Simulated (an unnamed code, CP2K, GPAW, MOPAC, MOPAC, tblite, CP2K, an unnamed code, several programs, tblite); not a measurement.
**CsPbCl3 from cheap methods to r2SCAN**

Aim: run CsPbCl3 through methods of unlike cost and see what each gets.

Method: no spin polarisation, static lattice; gaps from single points on the cell relaxed beforehand with r²SCAN, in MOPAC, tblite, CP2K, the unnamed code (versions at each run).

4 further runs of the same task are left out: 4 set aside as unsound or not needed.

## Step 1: The starting structure

The structure is cubic, space group Pm-3m (No. 221). Conventional cell: a = 5.677 Å, b = 5.677 Å, c = 5.677 Å, α = 90.00°, β = 90.00°, γ = 90.00°. Cs (site symmetry m-3m) has 12 Cl at 4.01 Å in its first shell of neighbours. Pb (site symmetry m-3m) is surrounded by 6 Cl at 2.84 Å. Cl (site symmetry 4/mmm) has 2 Pb at 2.84 Å and 4 Cs at 4.01 Å in its first shell of neighbours.

Coordinates:

```cif
data_structure
_symmetry_space_group_name_H-M 'Pm-3m'
_symmetry_Int_Tables_number 221
_cell_length_a 5.6767
_cell_length_b 5.6767
_cell_length_c 5.6767
_cell_angle_alpha 90.000
_cell_angle_beta 90.000
_cell_angle_gamma 90.000
_cell_volume 182.93
loop_
_atom_site_label
_atom_site_type_symbol
_atom_site_symmetry_multiplicity
_atom_site_Wyckoff_symbol
_atom_site_fract_x
_atom_site_fract_y
_atom_site_fract_z
_atom_site_occupancy
Cs1 Cs 1 a 0.00000 0.00000 0.00000 1
Pb1 Pb 1 b 0.50000 0.50000 0.50000 1
Cl1 Cl 3 c 0.50000 0.50000 0.00000 1
```

## Step 2: PM6 (semi-empirical, MOPAC 23.2.5)

The gap of PM6 and PM7 is a difference of Hartree-Fock-like orbital energies, with no screening; it often comes out too large, and it hangs on the parameters.

Input file run.mop:

```
PM6 1SCF GRADIENTS AUX(PRECISION=6) THREADS=1
crystal as a cluster of 2x2x2 conventional cells

Cs 0.000000 1 0.000000 1 0.000000 1
Pb 2.838365 1 2.838365 1 2.838365 1
Cl 2.838365 1 2.838365 1 0.000000 1
Cl 0.000000 1 2.838365 1 2.838365 1
Cl 2.838365 1 0.000000 1 2.838365 1
Cs 0.000000 1 0.000000 1 5.676729 1
Pb 2.838365 1 2.838365 1 8.515094 1
Cl 2.838365 1 2.838365 1 5.676729 1
Cl 0.000000 1 2.838365 1 8.515094 1
Cl 2.838365 1 0.000000 1 8.515094 1
Cs 0.000000 1 5.676729 1 0.000000 1
Pb 2.838365 1 8.515094 1 2.838365 1
Cl 2.838365 1 8.515094 1 0.000000 1
Cl 0.000000 1 8.515094 1 2.838365 1
Cl 2.838365 1 5.676729 1 2.838365 1
Cs 0.000000 1 5.676729 1 5.676729 1
Pb 2.838365 1 8.515094 1 8.515094 1
Cl 2.838365 1 8.515094 1 5.676729 1
Cl 0.000000 1 8.515094 1 8.515094 1
Cl 2.838365 1 5.676729 1 8.515094 1
Cs 5.676729 1 0.000000 1 0.000000 1
Pb 8.515094 1 2.838365 1 2.838365 1
Cl 8.515094 1 2.838365 1 0.000000 1
Cl 5.676729 1 2.838365 1 2.838365 1
Cl 8.515094 1 0.000000 1 2.838365 1
Cs 5.676729 1 0.000000 1 5.676729 1
Pb 8.515094 1 2.838365 1 8.515094 1
Cl 8.515094 1 2.838365 1 5.676729 1
Cl 5.676729 1 2.838365 1 8.515094 1
Cl 8.515094 1 0.000000 1 8.515094 1
Cs 5.676729 1 5.676729 1 0.000000 1
Pb 8.515094 1 8.515094 1 2.838365 1
Cl 8.515094 1 8.515094 1 0.000000 1
Cl 5.676729 1 8.515094 1 2.838365 1
Cl 8.515094 1 5.676729 1 2.838365 1
Cs 5.676729 1 5.676729 1 5.676729 1
Pb 8.515094 1 8.515094 1 8.515094 1
Cl 8.515094 1 8.515094 1 5.676729 1
Cl 5.676729 1 8.515094 1 8.515094 1
Cl 8.515094 1 5.676729 1 8.515094 1
Tv 11.353459 1 0.000000 1 0.000000 1
Tv 0.000000 1 11.353459 1 0.000000 1
Tv 0.000000 1 0.000000 1 11.353459 1
```

The run is started by

```sh
$ mopac run.mop
```

Output, shortened:

```text
[...]
           Empirical Formula: Cs8 Pb8 Cl24  =    40 atoms
[...]
     SCF FIELD WAS ACHIEVED
[...]
                                                       MOPAC v23.2.5 Linux
          FINAL HEAT OF FORMATION =      -1448.96719 KCAL/MOL =   -6062.47874 KJ/MOL
          H.o.F. per unit cell    =       -181.12090 KCAL, for 8 unit cells, unit cell = Cs1 Pb1 Cl3
          GRADIENT NORM           =        137.82034          =       21.79131 PER ATOM
          IONIZATION POTENTIAL    =          6.094067 EV
          HOMO LUMO ENERGIES (EV) =         -6.094 -1.870
          NO. OF FILLED LEVELS    =        104
          MOLECULAR WEIGHT        =       3571.7152         POINT GROUP:  C3v
          VOLUME OF UNIT CELL     =       1463.473 CUBIC ANGSTROMS
          DENSITY                 =          4.053 GRAMS/CC
                              A   =         11.353 ANGSTROMS
                              B   =         11.353 ANGSTROMS
                              C   =         11.353 ANGSTROMS
[...]
                             CARTESIAN COORDINATES
   1   Cs        0.000000000     0.000000000     0.000000000
   2   Pb        2.838365000     2.838365000     2.838365000
   3   Cl        2.838365000     2.838365000     0.000000000
   4   Cl        0.000000000     2.838365000     2.838365000
   5   Cl        2.838365000     0.000000000     2.838365000
   6   Cs        0.000000000     0.000000000     5.676729000
   7   Pb        2.838365000     2.838365000     8.515094000
   8   Cl        2.838365000     2.838365000     5.676729000
   9   Cl        0.000000000     2.838365000     8.515094000
  10   Cl        2.838365000     0.000000000     8.515094000
  11   Cs        0.000000000     5.676729000     0.000000000
  12   Pb        2.838365000     8.515094000     2.838365000
  13   Cl        2.838365000     8.515094000     0.000000000
[...]
              NET ATOMIC CHARGES AND DIPOLE CONTRIBUTIONS
  ATOM NO.   TYPE          CHARGE      No. of ELECS.   s-Pop       p-Pop       d-Pop
    1         Cs           0.794403        0.2056     0.00001     0.20559
    2         Pb           0.853309        3.1467     1.98996     1.15674
    3         Cl          -0.548361        7.5484     1.99280     5.55429     0.00127
    4         Cl          -0.548361        7.5484     1.99280     5.55429     0.00127
    5         Cl          -0.548361        7.5484     1.99280     5.55429     0.00127
    6         Cs           0.794392        0.2056     0.00001     0.20560
    7         Pb           0.853723        3.1463     1.98996     1.15632
    8         Cl          -0.550629        7.5506     1.99277     5.55660     0.00127
    9         Cl          -0.548307        7.5483     1.99280     5.55424     0.00127
   10         Cl          -0.548307        7.5483     1.99280     5.55424     0.00127
   11         Cs           0.794392        0.2056     0.00001     0.20560
   12         Pb           0.853723        3.1463     1.98996     1.15632
[...]
 * JOB ENDED NORMALLY *
[...]
```

Hardware: 1 thread of Arm Neoverse V1, shared host.

Gap 4.22 eV. The 40 atoms of the cluster fold only a few k-points onto the zone centre, so gap and energy may not be converged in the cluster's size.

## Step 3: PM7 (semi-empirical, MOPAC 23.2.5)

Input file run.mop:

```
PM7 1SCF GRADIENTS AUX(PRECISION=6) THREADS=1
crystal as a cluster of 2x2x2 conventional cells

Cs 0.000000 1 0.000000 1 0.000000 1
Pb 2.838365 1 2.838365 1 2.838365 1
Cl 2.838365 1 2.838365 1 0.000000 1
Cl 0.000000 1 2.838365 1 2.838365 1
Cl 2.838365 1 0.000000 1 2.838365 1
Cs 0.000000 1 0.000000 1 5.676729 1
Pb 2.838365 1 2.838365 1 8.515094 1
Cl 2.838365 1 2.838365 1 5.676729 1
Cl 0.000000 1 2.838365 1 8.515094 1
Cl 2.838365 1 0.000000 1 8.515094 1
Cs 0.000000 1 5.676729 1 0.000000 1
Pb 2.838365 1 8.515094 1 2.838365 1
Cl 2.838365 1 8.515094 1 0.000000 1
Cl 0.000000 1 8.515094 1 2.838365 1
Cl 2.838365 1 5.676729 1 2.838365 1
Cs 0.000000 1 5.676729 1 5.676729 1
Pb 2.838365 1 8.515094 1 8.515094 1
Cl 2.838365 1 8.515094 1 5.676729 1
Cl 0.000000 1 8.515094 1 8.515094 1
Cl 2.838365 1 5.676729 1 8.515094 1
Cs 5.676729 1 0.000000 1 0.000000 1
Pb 8.515094 1 2.838365 1 2.838365 1
Cl 8.515094 1 2.838365 1 0.000000 1
Cl 5.676729 1 2.838365 1 2.838365 1
Cl 8.515094 1 0.000000 1 2.838365 1
Cs 5.676729 1 0.000000 1 5.676729 1
Pb 8.515094 1 2.838365 1 8.515094 1
Cl 8.515094 1 2.838365 1 5.676729 1
Cl 5.676729 1 2.838365 1 8.515094 1
Cl 8.515094 1 0.000000 1 8.515094 1
Cs 5.676729 1 5.676729 1 0.000000 1
Pb 8.515094 1 8.515094 1 2.838365 1
Cl 8.515094 1 8.515094 1 0.000000 1
Cl 5.676729 1 8.515094 1 2.838365 1
Cl 8.515094 1 5.676729 1 2.838365 1
Cs 5.676729 1 5.676729 1 5.676729 1
Pb 8.515094 1 8.515094 1 8.515094 1
Cl 8.515094 1 8.515094 1 5.676729 1
Cl 5.676729 1 8.515094 1 8.515094 1
Cl 8.515094 1 5.676729 1 8.515094 1
Tv 11.353459 1 0.000000 1 0.000000 1
Tv 0.000000 1 11.353459 1 0.000000 1
Tv 0.000000 1 0.000000 1 11.353459 1
```

The run is started by

```sh
$ mopac run.mop
```

Output, shortened:

```text
[...]
           Empirical Formula: Cs8 Pb8 Cl24  =    40 atoms
[...]
     SCF FIELD WAS ACHIEVED
[...]
                                                       MOPAC v23.2.5 Linux
          FINAL HEAT OF FORMATION =      -1044.88987 KCAL/MOL =   -4371.81921 KJ/MOL
          H.o.F. per unit cell    =       -130.61123 KCAL, for 8 unit cells, unit cell = Cs1 Pb1 Cl3
          GRADIENT NORM           =         78.60747          =       12.42893 PER ATOM
          IONIZATION POTENTIAL    =          9.864348 EV
          HOMO LUMO ENERGIES (EV) =         -9.864 -0.930
          NO. OF FILLED LEVELS    =        104
          MOLECULAR WEIGHT        =       3571.7152         POINT GROUP:  C3v
          VOLUME OF UNIT CELL     =       1463.473 CUBIC ANGSTROMS
          DENSITY                 =          4.053 GRAMS/CC
                              A   =         11.353 ANGSTROMS
                              B   =         11.353 ANGSTROMS
                              C   =         11.353 ANGSTROMS
[...]
              NET ATOMIC CHARGES AND DIPOLE CONTRIBUTIONS
  ATOM NO.   TYPE          CHARGE      No. of ELECS.   s-Pop       p-Pop       d-Pop
    1         Cs           0.945823        0.0542     0.05417     0.00001
    2         Pb           1.636153        2.3638     1.92197     0.44187
    3         Cl          -0.860669        7.8607     1.99572     5.83819     0.02676
    4         Cl          -0.860669        7.8607     1.99572     5.83819     0.02676
    5         Cl          -0.860669        7.8607     1.99572     5.83819     0.02676
    6         Cs           0.945823        0.0542     0.05417     0.00001
    7         Pb           1.636223        2.3638     1.92197     0.44180
    8         Cl          -0.860721        7.8607     1.99572     5.83824     0.02676
    9         Cl          -0.860668        7.8607     1.99572     5.83819     0.02676
   10         Cl          -0.860668        7.8607     1.99572     5.83819     0.02676
   11         Cs           0.945823        0.0542     0.05417     0.00001
   12         Pb           1.636223        2.3638     1.92197     0.44180
[...]
 * JOB ENDED NORMALLY *
[...]
```

Hardware: 1 thread of Arm Neoverse V1, shared host.

Gap 8.93 eV. The 40 atoms of the cluster fold only a few k-points onto the zone centre, so gap and energy may not be converged in the cluster's size.

Further single points at scaled volumes (the reference cell, shape and fractional coordinates held; logs not shown):

```csv
volume (Å³/atom),"energy (meV/atom, from the lowest)"
32.20,126.7
34.39,58.8
36.59,18.5
38.78,0.0
40.98,8.9
```

A third-order Birch-Murnaghan fit gives V₀ = 39.15 Å³ an atom and B₀ = 31 GPa, with shape and fractional coordinates held.

## Step 4: GFN1-xTB (tight binding, tblite 0.8.0)

Input file run.py:

```python
import json
from ase import Atoms
from ase.build import make_supercell
from ase.units import Bohr, GPa, Hartree
from tblite.interface import Calculator

atoms = Atoms(['Cs', 'Pb', 'Cl', 'Cl', 'Cl'],
              cell=[[5.67672936, 0.0, 0.0], [0.0, 5.67672936, 0.0], [0.0, 0.0, 5.67672936]],
              scaled_positions=[[0.0, 0.0, 0.0], [0.5, 0.5, 0.5], [0.5, 0.5, 0.0], [0.0, 0.5, 0.5], [0.5, 0.0, 0.5]],
              pbc=True)
cluster = make_supercell(atoms, [[2, 0, 0], [0, 2, 0], [0, 0, 2]])
calc = Calculator('GFN1-xTB', cluster.numbers, cluster.positions / Bohr, lattice=cluster.cell[:] / Bohr, periodic=cluster.pbc)
calc.set('temperature', 0.02 / Hartree)
calc.set('max-iter', 150)
res = calc.singlepoint()
levels = res.get('orbital-energies') * Hartree
nv = round(res.get('orbital-occupations').sum() / 2)
cells = len(cluster) // len(atoms)
out = {'energy_per_cell': res.get('energy') * Hartree / cells, 'homo': levels[nv - 1], 'lumo': levels[nv],
       'stress': (-res.get('virial') * Hartree / cluster.get_volume() / GPa).tolist(), 'charges': res.get('charges')[:len(atoms)].tolist(), 'electrons': 2 * nv / cells}
json.dump(out, open('results.json', 'w'))
for key, value in out.items():
    print(key, value)
```

The run is started by

```sh
$ python run.py
```

Output:

```text
------------------------------------------------------------
  cycle        total energy    energy error   density error
------------------------------------------------------------
      1     -118.4051726361  -1.1823450E+02   6.3430227E-01
      2     -110.1657264032   8.2394462E+00   3.3898198E-01
      3      742.0146667757   8.5218039E+02   1.2946048E+00
      4     -114.1269077692  -8.5614157E+02   1.3332810E-01
      5     -115.3155799188  -1.1886721E+00   1.1595574E-01
      6     -120.1320047521  -4.8164248E+00   3.2421765E-02
      7     -120.1753970780  -4.3392326E-02   2.6605222E-02
      8     -120.1985523960  -2.3155318E-02   8.1449919E-03
      9     -120.1980344824   5.1791357E-04   4.1437937E-03
     10     -120.1988233066  -7.8882415E-04   1.4511100E-03
     11     -120.1988865089  -6.3202313E-05   6.5426150E-04
     12     -120.1988962895  -9.7806255E-06   2.3840623E-04
     13     -120.1988969906  -7.0108146E-07   7.9747980E-05
     14     -120.1988970338  -4.3157598E-08   1.9508785E-05
------------------------------------------------------------

energy_per_cell -408.8473233611394
homo 19.25766703118862
lumo 22.61697695496911
stress [[-3.2357552757623878, -0.0013151115653879668, -0.0013151115656120033], [-0.001315111565387975, -3.235755275762289, -0.0013151115654163462], [-0.001315111565611997, -0.0013151115654163343, -3.2357552757621844]]
charges [0.7390419310288604, 0.9552103604064537, -0.5637072023402645, -0.5637072023402662, -0.5637072023402699]
electrons 26.0
```

Hardware: 1 thread of Arm Neoverse V1, shared host.

Gap 3.36 eV; pressure -3.2 GPa. The 40 atoms of the cluster fold only a few k-points onto the zone centre, so gap and energy may not be converged in the cluster's size. The state is unphysical (a highest filled level at 19 eV), so these numbers say nothing of the crystal.

## Step 5: GFN2-xTB (tight binding, tblite 0.8.0)

Input file run.py:

```python
import json
from ase import Atoms
from ase.build import make_supercell
from ase.units import Bohr, GPa, Hartree
from tblite.interface import Calculator

atoms = Atoms(['Cs', 'Pb', 'Cl', 'Cl', 'Cl'],
              cell=[[5.67672936, 0.0, 0.0], [0.0, 5.67672936, 0.0], [0.0, 0.0, 5.67672936]],
              scaled_positions=[[0.0, 0.0, 0.0], [0.5, 0.5, 0.5], [0.5, 0.5, 0.0], [0.0, 0.5, 0.5], [0.5, 0.0, 0.5]],
              pbc=True)
cluster = make_supercell(atoms, [[2, 0, 0], [0, 2, 0], [0, 0, 2]])
calc = Calculator('GFN2-xTB', cluster.numbers, cluster.positions / Bohr, lattice=cluster.cell[:] / Bohr, periodic=cluster.pbc)
calc.set('temperature', 0.02 / Hartree)
calc.set('max-iter', 150)
res = calc.singlepoint()
levels = res.get('orbital-energies') * Hartree
nv = round(res.get('orbital-occupations').sum() / 2)
cells = len(cluster) // len(atoms)
out = {'energy_per_cell': res.get('energy') * Hartree / cells, 'homo': levels[nv - 1], 'lumo': levels[nv],
       'stress': (-res.get('virial') * Hartree / cluster.get_volume() / GPa).tolist(), 'charges': res.get('charges')[:len(atoms)].tolist(), 'electrons': 2 * nv / cells}
json.dump(out, open('results.json', 'w'))
for key, value in out.items():
    print(key, value)
```

The run is started by

```sh
$ python run.py
```

Output:

```text
------------------------------------------------------------
  cycle        total energy    energy error   density error
------------------------------------------------------------
      1     -130.7222667839  -1.3075032E+02   2.6570837E-01
      2     -131.1405495681  -4.1828278E-01   1.1967401E-01
      3     -131.3259190765  -1.8536951E-01   2.5195545E-02
      4     -131.3258399667   7.9109755E-05   1.1678678E-02
      5     -131.3262555927  -4.1562597E-04   4.1425641E-03
      6     -131.3269000947  -6.4450198E-04   1.5398758E-03
      7     -131.3269702717  -7.0177060E-05   7.0025554E-04
      8     -131.3269893575  -1.9085737E-05   1.3513872E-04
      9     -131.3269901199  -7.6246090E-07   2.2103766E-06
------------------------------------------------------------

energy_per_cell -446.69867794651395
homo -11.663613435092866
lumo -7.428068597270641
stress [[-0.62519577174848, 2.734902713881198e-06, 2.7349027071789607e-06], [2.734902713879076e-06, -0.6251957717486083, 2.7349026594442585e-06], [2.734902707197794e-06, 2.734902659464808e-06, -0.6251957717486399]]
charges [0.6113763040528, 0.7173058192318917, -0.4428967758827528, -0.44289677588273685, -0.4428967758827431]
electrons 26.0
```

Hardware: 1 thread of Arm Neoverse V1, shared host.

Gap 4.24 eV; pressure -0.6 GPa. The 40 atoms of the cluster fold only a few k-points onto the zone centre, so gap and energy may not be converged in the cluster's size.

Further single points at scaled volumes (the reference cell, shape and fractional coordinates held; logs not shown):

```csv
volume (Å³/atom),"energy (meV/atom, from the lowest)"
32.20,15.2
34.39,0.0
36.59,1.8
38.78,2.6
40.98,25.5
```

No fit is made from these points.

## Step 6: PBE/SZV (small basis, CP2K 2026.2)

A small atomic basis brings errors of its own in gap and pressure, and the grid adds noise to the pressure.

Input file run.inp:

```
&GLOBAL
 PROJECT run
 RUN_TYPE ENERGY_FORCE
 PRINT_LEVEL LOW
&END GLOBAL
&FORCE_EVAL
 METHOD QS
 STRESS_TENSOR ANALYTICAL
 &DFT
  BASIS_SET_FILE_NAME BASIS_MOLOPT
  POTENTIAL_FILE_NAME GTH_POTENTIALS
  &QS
   EXTRAPOLATION USE_GUESS
  &END QS
  &MGRID
   CUTOFF 350
   REL_CUTOFF 50
  &END MGRID
  &XC
   &XC_FUNCTIONAL PBE
   &END XC_FUNCTIONAL
  &END XC
  &KPOINTS
   SCHEME MONKHORST-PACK 5 5 5
   SYMMETRY F
   FULL_GRID F
  &END KPOINTS
  &SCF
   ADDED_MOS 11
   EPS_SCF 1e-6
   MAX_SCF 80
   &DIAGONALIZATION
   &END DIAGONALIZATION
   &MIXING
    METHOD BROYDEN_MIXING
    ALPHA 0.3
   &END MIXING
   &SMEAR
    METHOD FERMI_DIRAC
    ELECTRONIC_TEMPERATURE [K] 232
   &END SMEAR
   &PRINT
    &ITERATION_INFO
    &END ITERATION_INFO
   &END PRINT
  &END SCF
  &PRINT
   &BAND_STRUCTURE
    FILE_NAME bands.bs
    ADDED_MOS 6
    &KPOINT_SET
     UNITS B_VECTOR
     SPECIAL_POINT 0.00000000 0.00000000 0.00000000
     NPOINTS 0
    &END KPOINT_SET
    &KPOINT_SET
     UNITS B_VECTOR
     SPECIAL_POINT 0.00000000 0.50000000 0.00000000
     NPOINTS 0
    &END KPOINT_SET
    &KPOINT_SET
     UNITS B_VECTOR
     SPECIAL_POINT 0.50000000 0.50000000 0.00000000
     NPOINTS 0
    &END KPOINT_SET
    &KPOINT_SET
     UNITS B_VECTOR
     SPECIAL_POINT 0.50000000 0.50000000 0.50000000
     NPOINTS 0
    &END KPOINT_SET
    &KPOINT_SET
     UNITS B_VECTOR
     SPECIAL_POINT 0.25000000 0.00000000 0.00000000
     NPOINTS 0
    &END KPOINT_SET
    &KPOINT_SET
     UNITS B_VECTOR
     SPECIAL_POINT 0.00000000 0.25000000 0.00000000
     NPOINTS 0
    &END KPOINT_SET
    &KPOINT_SET
     UNITS B_VECTOR
     SPECIAL_POINT 0.00000000 0.00000000 0.25000000
     NPOINTS 0
    &END KPOINT_SET
    &KPOINT_SET
     UNITS B_VECTOR
     SPECIAL_POINT 0.25000000 0.25000000 0.00000000
     NPOINTS 0
    &END KPOINT_SET
    &KPOINT_SET
     UNITS B_VECTOR
     SPECIAL_POINT 0.25000000 0.00000000 0.25000000
     NPOINTS 0
    &END KPOINT_SET
    &KPOINT_SET
     UNITS B_VECTOR
     SPECIAL_POINT 0.00000000 0.25000000 0.25000000
     NPOINTS 0
    &END KPOINT_SET
    &KPOINT_SET
     UNITS B_VECTOR
     SPECIAL_POINT 0.25000000 0.25000000 0.25000000
     NPOINTS 0
    &END KPOINT_SET
   &END BAND_STRUCTURE
  &END PRINT
 &END DFT
 &SUBSYS
  &CELL
   A 5.67672936 0.00000000 0.00000000
   B 0.00000000 5.67672936 0.00000000
   C 0.00000000 0.00000000 5.67672936
  &END CELL
  &COORD
   SCALED
   Cs -0.00000000 -0.00000000 -0.00000000
   Pb 0.50000000 0.50000000 0.50000000
   Cl 0.50000000 0.50000000 -0.00000000
   Cl 0.00000000 0.50000000 0.50000000
   Cl 0.50000000 -0.00000000 0.50000000
  &END COORD
  &KIND Cs
   BASIS_SET SZV-MOLOPT-SR-GTH
   POTENTIAL GTH-PBE
  &END KIND
  &KIND Pb
   BASIS_SET SZV-MOLOPT-SR-GTH
   POTENTIAL GTH-PBE
  &END KIND
  &KIND Cl
   BASIS_SET SZV-MOLOPT-SR-GTH
   POTENTIAL GTH-PBE
  &END KIND
 &END SUBSYS
 &PRINT
  &STRESS_TENSOR
  &END STRESS_TENSOR
  &FORCES
  &END FORCES
 &END PRINT
&END FORCE_EVAL
```

The run is started by

```sh
$ cp2k.psmp -i run.inp
```

Output, shortened:

```text
[...]
 CP2K| version string:                                       CP2K version 2026.2
[...]
                             - Atoms:                                          5
[...]
                             - Spherical basis functions:                     21
[...]
 Number of electrons:                                                         34
[...]
     1 NoMix/Diag. 0.30E+00     0.78123723       -68.6225123568 -6.86E+01
[...]
    12 Broy./Diag. 0.30E+00     0.00000005       -68.7839106352  2.51E-06
  *** SCF run converged in    12 steps ***
[...]
  Overlap energy of the core charge distribution:               0.00000000001444
  Self energy of the core charge distribution:               -150.76486089240146
  Core Hamiltonian energy:                                     34.51337172124418
  Hartree energy:                                              60.75814360200985
  Exchange-correlation energy:                                -13.29056506603326
  Electronic entropic energy:                                  -0.00000000000000
  Fermi energy:                                                 0.11666343968158
  Total energy:                                               -68.78391063516627
  Total energy (extrapolated to T->0):                        -68.78391063516627
[...]
 ENERGY| Total FORCE_EVAL ( QS ) energy [hartree]            -68.783912853296115
 FORCES| Atomic forces [hartree/bohr]
 FORCES|   Atom     x               y               z               |f|
 FORCES|      1  1.30730081E-10  1.30727611E-10  1.30726322E-10   2.26427546E-10
 FORCES|      2  4.43112830E-12  4.18169775E-12  4.30752608E-12   7.46165363E-12
 FORCES|      3  1.00328365E-10  1.01226560E-10  4.62145638E-10   4.83622981E-10
 FORCES|      4  4.62094020E-10  1.00396169E-10  1.01236340E-10   4.83589775E-10
 FORCES|      5  1.01163402E-10  4.62212909E-10  1.00330858E-10   4.83674568E-10
 FORCES| Sum     7.98746997E-10  7.98744947E-10  7.98746683E-10
 FORCES| Total atomic force                                       1.38346902E-09
[...]
```

Run time: 5.3 s. Hardware: 2 threads of Arm Neoverse V1, shared host; peak memory 0.29 GiB.

Gap 1.86 eV; pressure 1.5 GPa.

Further single points at scaled volumes (the reference cell, shape and fractional coordinates held; logs not shown):

```csv
volume (Å³/atom),"energy (meV/atom, from the lowest)"
32.20,117.7
34.39,44.7
36.59,8.9
38.78,0.0
40.98,10.4
```

A third-order Birch-Murnaghan fit gives V₀ = 38.58 Å³ an atom and B₀ = 25 GPa, with shape and fractional coordinates held.

(Part 1 of 2 ends here.)
